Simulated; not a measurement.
# K2Sn2O3: densities and their differences, part 2 of 2

Aim: see in K2Sn2O3 how the density differs from that of free atoms, which states sit where, how compression changes the bonding charge, how the density follows a moved atom and where a hole goes. The geometry is as listed and is not relaxed.

DFT PBE, scalar-relativistic, plane waves, PAW. The steps go on from the part before.

**5. The cell at 90 % of its volume**

Fractional coordinates and the k mesh are kept.

File input.yaml:

```yaml
crystal:
  lattice:
    - [2.8969508985, 1.6725553811, 4.6108554711]
    - [-2.8969508985, 1.6725553811, 4.6108554711]
    - [0.0, -3.3451107622, 4.6108554711]
  atoms:
    - { symbol: K, position: [0.0, 0.0, 0.0] }
    - { symbol: K, position: [0.5, 0.5, 0.5] }
    - { symbol: Sn, position: [0.24013, 0.24013, 0.24013] }
    - { symbol: Sn, position: [0.75987, 0.75987, 0.75987] }
    - { symbol: O, position: [0.0, 0.0, 0.5] }
    - { symbol: O, position: [0.5, 0.0, 0.0] }
    - { symbol: O, position: [0.0, 0.5, 0.0] }
basis:
  ecutwfc: 420
  fft_grid_basis: typed
kpoints:
  mp_grid: { grid: [6, 6, 6] }
hamiltonian:
  xc: pbe
  pseudopotentials: { kind: paw }
scf:
  occupations: { method: gaussian, width: 0.05 }
output:
  forces: true
  stress: true
  eigenvalues: true
  bader: true
  write_density: true
  volumetric_format: npy
  elf: true
```

The run is started by

```console
$ dft run input.yaml --threads 2 --pin off --max-ram 4096MiB --backend cpu --events-out ev --progress --plain --runs-dir out
```

Standard output:

```text
Warning: RAYON_NUM_THREADS=2 ignored (pool sized by the plan → 2); use --threads N
Engine: dft, aarch64-unknown-linux-gnu
Pseudopotentials: kind: paw
Pseudopotential: K, paw, valence charge 9, recommended cutoff 420 eV (normal), K.paw
Pseudopotential: Sn, paw, valence charge 14, recommended cutoff 420 eV (normal), Sn.paw
Pseudopotential: O, paw, valence charge 6, recommended cutoff 420 eV (normal), O.paw
Functional definition: PBE
  parameter kappa = 0.804
  parameter beta = 0.06672455060314922
  exchange = pbe_x(kappa = kappa, mu = beta*pi^2/3)
  correlation = pbe_c(beta = beta)
Crystal: 7 atoms, lattice volume = 134.046 Å³
Basis set: ecut = 420 eV, 2655 PW (Γ), exchange–correlation on 80×80×80 points (8 copies of the dense FFT grid, shifted against one another)
Bands: 39, of which v1, the nominal top of the filled ones, is band 32 counted from 1 (31 counted from 0)
Symmetry: 12 space group operations
Space group: R-3m (ITA 166), of the structure as read, at distance tolerance 5.1e-5 Å
k-points: 32 of 216
Non-local potential: K, projectors of the file, l = 0: 3, l = 1: 2, l = 2: 2
Non-local potential: Sn, projectors of the file, l = 0: 2, l = 1: 2, l = 2: 2, l = 3: 2
Non-local potential: O, projectors of the file, l = 0: 2, l = 1: 2, l = 2: 1
PAW form: soft (Blöchl's): semilocal exchange-correlation on the pseudo side does not see the compensation charge
PAW one-centre angular grid: K, 110 points (default); XC on 64 Gauss nodes
PAW one-centre angular grid: Sn, 590 points (default); XC on 64 Gauss nodes
PAW one-centre angular grid: O, 110 points (default); XC on 64 Gauss nodes
Initial density: superposition of atomic densities (neutral atoms: chi_scale 0, normalization atom), corrected by the library's trained network
Initial wavefunctions: pseudopotential atomic-orbital guess
Functional: x = pbe(κ = 0.804, μ = 0.2195149727645171), c = pbe(β = 0.06672455060314922)
SCF iter   1: F=—  HF=-16828.102159 eV  |F-HF|=—  |Δ(HF+E_count)|=         —  Δρ=1.37e-3  dr2=4.77e-3  ethr=1.77e-3  ⟨swp⟩=9.6  Hψ=6497  notcnv=0  defer=4
preconditioner: auto → Resta (q_TF=auto, 2.412 Å⁻¹)  ε∞=3.0  [insulator: Δε(μ)=0.748 eV  Ē_g=17.516 eV  σ=0.050 eV  W_gap=1.00  n_scr=26 (ndim 8)  ℏωp=24.8 eV  f_vac=0.024  D(μ)=0.00/eV (n_scr^D=0)  ε∞_Penn≈3.0]
SCF iter   2: F=—  HF=-16828.102864 eV  |F-HF|=—  |Δ(HF+E_count)|=   7.05e-4  Δρ=8.44e-4  dr2=1.24e-3  ethr=7.46e-6  ⟨swp⟩=2.4  Hψ=2526  notcnv=0  defer=15
SCF iter   3: F=—  HF=-16828.102922 eV  |F-HF|=—  |Δ(HF+E_count)|=   5.80e-5  Δρ=4.67e-4  dr2=4.39e-4  ethr=1.94e-6  ⟨swp⟩=2.0  Hψ=1634  notcnv=0  defer=15
SCF iter   4: F=—  HF=-16828.102855 eV  |F-HF|=—  |Δ(HF+E_count)|=   6.73e-5  Δρ=9.74e-5  dr2=2.20e-5  ethr=6.86e-7  ⟨swp⟩=2.0  Hψ=1527  notcnv=0  defer=15
SCF iter   5: F=—  HF=-16828.102878 eV  |F-HF|=—  |Δ(HF+E_count)|=   2.33e-5  Δρ=3.81e-5  dr2=1.94e-6  ethr=3.44e-8  ⟨swp⟩=2.0  Hψ=2016  notcnv=0  defer=15
SCF iter   6: F=—  HF=-16828.102879 eV  |F-HF|=—  |Δ(HF+E_count)|=   9.02e-7  Δρ=1.33e-5  dr2=2.91e-7  ethr=3.03e-9  ⟨swp⟩=2.0  Hψ=2144  notcnv=0  defer=15
SCF iter   7: F=-16828.102879 eV  HF=-16828.102879 eV  |F-HF|=1.06e-9  |Δ(HF+E_count)|=   1.56e-7  Δρ=2.42e-6  dr2=1.07e-8  ethr=1.56e-10  ⟨swp⟩=11.1  Hψ=6066  notcnv=0
SCF 1 converged in 7 iterations: F = -16828.102879 eV  dr2 = 1.07e-8
SCF converged after 7 iterations
Free energy (F): -16828.102879 eV
Harris-Foulkes:  -16828.102879 eV  (|F-HF|=1.06e-9)
Internal energy: -16828.102879 eV  (E = F + TS)
E sigma→0 (E₀):  -16828.102879 eV
Fermi energy:    8.785585 eV
--- Per-component energies (eV) ---
  E_band       = -397.783293
  E_kinetic    = 1421.891491
  E_local      = -4593.435012  (includes V_loc(G=0)·N_el)
  E_nonlocal   = 108.681410
  E_hartree    = 2181.042722
  E_xc         = -1259.808420
  E_vxc        = -808.861892  (∫ρ·V_xc dr)
  E_paw        = -10319.288822  (= ΣΔE_a)
  E_vpaw       = -888.157369  (= ΣTr[D̂ρ^β])
  E_aug_tail   = 0.007403  (compensation charges beyond the density's cutoff)
  E_ewald      = -4367.193651
  E_smearing   = -0.000000  (= −TS)
  E_closure    = -0.000000  (closes the sum)
  Σ components = -16828.102879   (vs F -16828.102879, Δ=0.00e0)
--- Forces (eV/Å), atoms counted from 1 ---
  atom   1  K      0.00000000     0.00000000     0.00000000
  atom   2  K     -0.00000000    -0.00000000    -0.00000000
  atom   3  Sn     0.00000000    -0.00000000     3.09755075
  atom   4  Sn    -0.00000000     0.00000000    -3.09755075
  atom   5  O      0.00000000     0.00000000     0.00000000
  atom   6  O     -0.00000000     0.00000000     0.00000000
  atom   7  O      0.00000000     0.00000000    -0.00000000
  max |Σ_I F_I| component: 4.63e-18 eV/Å
--- Stress (GPa, compression-positive) ---
       13.108091       0.000000       0.000000
        0.000000      13.108091       0.000000
        0.000000      -0.000000      11.093891
  P = ⅓ Tr σ = 12.4367 GPa (124.367 kbar)
--- Band table (eV; the first three rows and the last of 32) ---
  k-point 0: bands = ["-22.2240", "-22.1842", "-13.9188", "-13.9188", "-13.2317", "-13.2317", "-13.0237", "-13.0237", "-12.9880", "-12.9880", "-12.9627", "-12.9579", "-11.4524", "-9.2608", "-9.2608", "-5.8501", "-5.8501", "-5.8394", "-5.7292", "-5.7160", "-5.7160", "-1.7173", "2.5830", "2.5830", "3.2575", "3.8162", "4.5155", "4.5155", "5.5298", "5.5298", "5.5409", "8.4179", "9.1556", "9.1556", "11.3374", "13.2500", "13.4639", "13.4639", "14.3909"]
  k-point 1: bands = ["-22.2216", "-22.1860", "-13.9174", "-13.8936", "-13.3059", "-13.2336", "-13.0248", "-13.0215", "-12.9908", "-12.9905", "-12.9594", "-12.9482", "-11.3258", "-9.4250", "-9.2642", "-5.8382", "-5.8360", "-5.8164", "-5.7204", "-5.7142", "-5.6970", "-1.4935", "2.1890", "2.6007", "3.4098", "3.8769", "4.5081", "4.5642", "5.2717", "5.3736", "5.5195", "7.6579", "9.4593", "10.0871", "11.7529", "12.9601", "13.5124", "13.5492", "14.1925"]
  k-point 2: bands = ["-22.2158", "-22.1907", "-13.9145", "-13.8232", "-13.4587", "-13.2375", "-13.0217", "-13.0155", "-12.9972", "-12.9964", "-12.9523", "-12.9412", "-11.0159", "-9.8081", "-9.2709", "-5.8193", "-5.8177", "-5.7922", "-5.7072", "-5.6826", "-5.6536", "-0.9336", "1.4655", "2.6407", "3.4824", "3.9989", "4.5275", "4.6647", "4.9946", "5.0317", "5.4946", "6.7675", "10.1879", "11.2270", "12.3582", "12.8209", "13.0909", "13.8517", "13.8677"]
  k-point 31: bands = ["-22.2106", "-22.1950", "-13.9145", "-13.9145", "-13.2408", "-13.2408", "-13.0192", "-13.0192", "-12.9915", "-12.9915", "-12.9620", "-12.9539", "-11.5056", "-9.2726", "-9.2726", "-5.8255", "-5.7678", "-5.7678", "-5.7397", "-5.7397", "-5.5713", "-1.9109", "2.4212", "2.4212", "2.7983", "4.4133", "4.4133", "5.2341", "5.4399", "5.4399", "5.5520", "6.8263", "10.8902", "11.3479", "11.3479", "11.7174", "11.7174", "13.1952", "13.1952"]
--- Bader charges: 7 sites ---
  site symbol  charge [e]  shift [e]
     0      K      0.7899     0.0000
     1      K      0.7817     0.0000
     2     Sn      1.2238     0.0119
     3     Sn      1.2239     0.0119
     4      O     -1.3398     0.0079
     5      O     -1.3398     0.0079
     6      O     -1.3398     0.0079
  estimated error of the sums over rays = 6.2e-4 e
```

Wall time 61 s (2 threads of Arm Neoverse N1, shared host); peak memory 0.47 GiB.

Deformation density at this volume.

Deformation density in a lattice plane of the grid's cell (edges 5.70 and 5.70 Å, at 0.000 of the third edge), which holds K and O.

Ten even steps from '0' (-80.60 × 10⁻³ e/Å³) to '9' (253.13 × 10⁻³ e/Å³):
```
212222223467448753221222
222222222345667753211122
222222122223456542211112
222222111122233321111112
222211111111111100011222
322211112211110000012333
533221112222111000024565
864322112222221100125779
986432112222222111124656
236632111222222211123663
965642111122222221123468
897752100112222221122346
556542000011122221112233
333321000001111221111222
222211000111111111111222
221111112333222111122222
221111224565432222122222
222111235776654322222222
222212235784476432222221
112222234698289643222221
```
Columns run along the first of these edges and rows up along the second, over one cell in 24 and 20 even steps from the bottom left corner. Atoms in the plane (fractional): K at (0.00, 0.00), O at (1.00, 0.50), O at (0.50, 0.00).

**What does the deformation density say about the bonding?**

O–Sn (1.96 Å): Δρ is about zero at the midpoint, so little bond charge builds up halfway. K–O (2.85 Å): Δρ is about zero at the midpoint, with little build-up between the atoms. K–O (2.90 Å): Δρ is about zero at the midpoint: little charge gathers at the midpoint. In all about 0.26 e an atom is rearranged against the free atoms. Bader charges: K +0.79, Sn +1.22 and O −1.34 e.

**6. Moving K2 by 0.10 Å**

The shift is (0.000, 0.100, 0.000) Å; all periodic copies of the atom move with it.

File input.yaml:

```yaml
crystal:
  lattice:
    - [3.0005, 1.7323394827, 4.7756666667]
    - [-3.0005, 1.7323394827, 4.7756666667]
    - [0.0, -3.4646789654, 4.7756666667]
  atoms:
    - { symbol: K, position: [0.0, 0.0, 0.0] }
    - { symbol: K, position: [0.509620901, 0.509620901, 0.480758198] }
    - { symbol: Sn, position: [0.24013, 0.24013, 0.24013] }
    - { symbol: Sn, position: [0.75987, 0.75987, 0.75987] }
    - { symbol: O, position: [0.0, 0.0, 0.5] }
    - { symbol: O, position: [0.5, 0.0, 0.0] }
    - { symbol: O, position: [0.0, 0.5, 0.0] }
basis:
  ecutwfc: 420
  fft_grid_basis: typed
kpoints:
  mp_grid: { grid: [6, 6, 6] }
hamiltonian:
  xc: pbe
  pseudopotentials: { kind: paw }
scf:
  occupations: { method: gaussian, width: 0.05 }
output:
  forces: true
  stress: true
  eigenvalues: true
  bader: true
  write_density: true
  volumetric_format: npy
```

The run is started by

```console
$ dft run input.yaml --threads 2 --pin off --max-ram 4096MiB --backend cpu --events-out ev --progress --plain --runs-dir out
```

Standard output, shortened:

```text
Warning: RAYON_NUM_THREADS=2 ignored (pool sized by the plan → 2); use --threads N
[...]
[... 5 set-up lines as earlier in the session ...]
[...]
Crystal: 7 atoms, lattice volume = 148.940 Å³
Basis set: ecut = 420 eV, 2871 PW (Γ), exchange–correlation on 80×80×80 points (8 copies of the dense FFT grid, shifted against one another)
Bands: 39, of which v1, the nominal top of the filled ones, is band 32 counted from 1 (31 counted from 0)
Symmetry: 2 space group operations
Space group: Cm (ITA 8), of the structure as read, at distance tolerance 5.3e-5 Å
k-points: 68 of 216 (time reversal used)
[...]
--- Forces (eV/Å), atoms counted from 1 ---
  atom   1  K      0.00000000     0.02826251     0.00007806
  atom   2  K     -0.00000000    -0.19188496     0.00031957
  atom   3  Sn     0.00000000     0.08392077     0.94050105
  atom   4  Sn    -0.00000000     0.10127333    -0.94086265
  atom   5  O      0.00000000     0.01281150    -0.00941374
  atom   6  O      0.01727569    -0.01719283     0.00468851
  atom   7  O     -0.01727569    -0.01719283     0.00468851
[...]
--- Stress (GPa, compression-positive) ---
        3.863223       0.000000       0.000000
        0.000000       3.913523      -0.014325
        0.000000      -0.014325       2.811546
  P = ⅓ Tr σ = 3.5294 GPa (35.294 kbar)
--- Band table (eV; the first three rows and the last of 68) ---
[...]
--- Bader charges: 7 sites ---
  site symbol  charge [e]  shift [e]
     0      K      0.8089     0.0000
     1      K      0.8014     0.0000
     2     Sn      1.1916     0.0087
     3     Sn      1.1916     0.0087
     4      O     -1.3312     0.0058
     5      O     -1.3312     0.0058
     6      O     -1.3312     0.0058
  estimated error of the sums over rays = 6.3e-4 e
```

Run time: 82 s. Hardware: 2 threads of Arm Neoverse N1, shared host; peak memory 0.55 GiB.

Change of the density less the rigid motion of the neutral atom's own density.

About 0.02 e is rearranged in the cell. The largest gain outside the cores, 0.003 e/Å³, lies 0.8 Å from an O nucleus, and the largest loss, 0.002 e/Å³, 0.8 Å from an O nucleus.

The force on it changes by 0.19 eV/Å along the move, against it: a stiffness of about 1.9 eV/Å² for this sublattice shift.

**7. Removing 0.5 electron a cell**

A uniform background keeps the cell neutral, and the atoms stay fixed.

File input.yaml:

```yaml
crystal:
  lattice:
    - [3.0005, 1.7323394827, 4.7756666667]
    - [-3.0005, 1.7323394827, 4.7756666667]
    - [0.0, -3.4646789654, 4.7756666667]
  atoms:
    - { symbol: K, position: [0.0, 0.0, 0.0] }
    - { symbol: K, position: [0.5, 0.5, 0.5] }
    - { symbol: Sn, position: [0.24013, 0.24013, 0.24013] }
    - { symbol: Sn, position: [0.75987, 0.75987, 0.75987] }
    - { symbol: O, position: [0.0, 0.0, 0.5] }
    - { symbol: O, position: [0.5, 0.0, 0.0] }
    - { symbol: O, position: [0.0, 0.5, 0.0] }
total_charge: 0.5
basis:
  ecutwfc: 420
  fft_grid_basis: typed
kpoints:
  mp_grid: { grid: [6, 6, 6] }
hamiltonian:
  xc: pbe
  pseudopotentials: { kind: paw }
scf:
  occupations: { method: gaussian, width: 0.05 }
output:
  forces: true
  stress: true
  eigenvalues: true
  bader: true
  write_density: true
  volumetric_format: npy
```

The run is started by

```console
$ dft run input.yaml --threads 2 --pin off --max-ram 4096MiB --backend cpu --events-out ev --progress --plain --runs-dir out
```

Standard output, shortened:

```text
Warning: RAYON_NUM_THREADS=2 ignored (pool sized by the plan → 2); use --threads N
[...]
[... 5 set-up lines as earlier in the session ...]
[...]
Crystal: 7 atoms, lattice volume = 148.940 Å³
Basis set: ecut = 420 eV, 2871 PW (Γ), exchange–correlation on 80×80×80 points (8 copies of the dense FFT grid, shifted against one another)
Bands: 39, of which v1, the nominal top of the filled ones, is band 32 counted from 1 (31 counted from 0)
[... 2 set-up lines as earlier in the session ...]
k-points: 32 of 216
[...]
--- Forces (eV/Å), atoms counted from 1 ---
  atom   1  K      0.00000000     0.00000000     0.00000000
  atom   2  K      0.00000000     0.00000000     0.00000000
  atom   3  Sn    -0.00000000     0.00000000     0.02514111
  atom   4  Sn     0.00000000    -0.00000000    -0.02514111
  atom   5  O      0.00000000     0.00000000     0.00000000
  atom   6  O     -0.00000000     0.00000000     0.00000000
  atom   7  O      0.00000000     0.00000000    -0.00000000
[...]
--- Stress (GPa, compression-positive) ---
        4.961789       0.000000       0.000000
        0.000000       4.961789       0.000000
       -0.000000      -0.000000       3.130208
  P = ⅓ Tr σ = 4.3513 GPa (43.513 kbar)
--- Band table (eV; the first three rows and the last of 32) ---
[...]
--- Bader charges: 7 sites ---
  site symbol  charge [e]  shift [e]
     0      K      0.8253     0.0000
     1      K      0.8215     0.0000
     2     Sn      1.3472     0.0088
     3     Sn      1.3472     0.0088
     4      O     -1.2804     0.0058
     5      O     -1.2804     0.0058
     6      O     -1.2804     0.0058
  estimated error of the sums over rays = 5.9e-4 e
```

Wall time 55 s (2 threads of Arm Neoverse N1, shared host); peak memory 0.48 GiB.

Change of density for each electron removed.

Density after less before, for each carrier, in a lattice plane of the grid's cell (edges 5.90 and 5.90 Å, at 0.000 of the third edge), which holds K and O.

Ten even steps from '0' (-120.48 × 10⁻³ per Å³) to '9' (32.39 × 10⁻³ per Å³):
```
777777777752079777777777
777777777766457777777777
777777777777667777777777
777777777777777777777777
777777777777777777777777
777777777777777777777777
777777777777777777777777
666777777777777777777789
635677777777777777777669
602677777777777777777620
696677777777777777777653
698777777777777777777766
777777777777777777777777
777777777777777777777777
777777777777777777777777
777777777777777777777777
777777777776677777777777
777777777775466777777777
777777777797025777777777
777777777666666677777777
```
Columns run along the first of these edges and rows up along the second, over one cell in 24 and 20 even steps from the bottom left corner. Atoms in the plane (fractional): K at (0.00, 0.00), O at (0.00, 0.50), O at (0.50, 1.00).

**Where does the doped charge go?**

- In space (atomic cells sized by Bader volumes, not orbital character) the change of density that the hole brings, screening included, divides as Sn about 55 %, O about 25 % and K about 15 %; this need not match the band edge's orbital character.
- Outside the cores it is densest at the edge of the O core regions.
- There is almost no counter-flow of charge.

**8. What came out**

The summary covers parts 1 to 2.

```
                         quantity                                                               value
                  gap on the mesh                                                             1.09 eV
                         pressure                                                             3.5 GPa
                    Bader charges                               K +0.80 to +0.81, Sn +1.19, O -1.33 e
      the top of the valence band                          Sn 5p (40 %), O 2p (30 %) and Sn 5s (25 %)
the bottom of the conduction band                           Sn 5p (75 %), O 2p (10 %) and O 2s (10 %)
                   at 90 % volume  12.4 GPa, gap 0.74 eV, Bader K +0.78 to +0.79, Sn +1.22, O -1.34 e
stiffness against the shift of K2                                                           1.9 eV/Å²
```

What this shows: O–Sn (2.03 Å): Δρ is +0.009 e/Å³ at the midpoint, with little build-up between the atoms. K–O (2.95 Å): Δρ is about zero at the midpoint, so little bond charge builds up halfway. O–Sn goes from 2.03 to 1.96 Å with the volume, and the deformation density at its midpoint from +0.009 to about zero. In space (atomic cells sized by Bader volumes, not orbital character) the change of density that the hole brings, screening included, divides as Sn about 55 %, O about 25 % and K about 15 %; this need not match the band edge's orbital character.

The gaps are Kohn-Sham values of a semilocal functional, not quasiparticle or optical gaps. Such gaps usually fall short of the measured ones. Spin-orbit coupling is left out, though the cell holds Sn; it can move the gap. In a charged cell the pressure and stress hold a term of the neutralising background, so they aren't those of the solid.
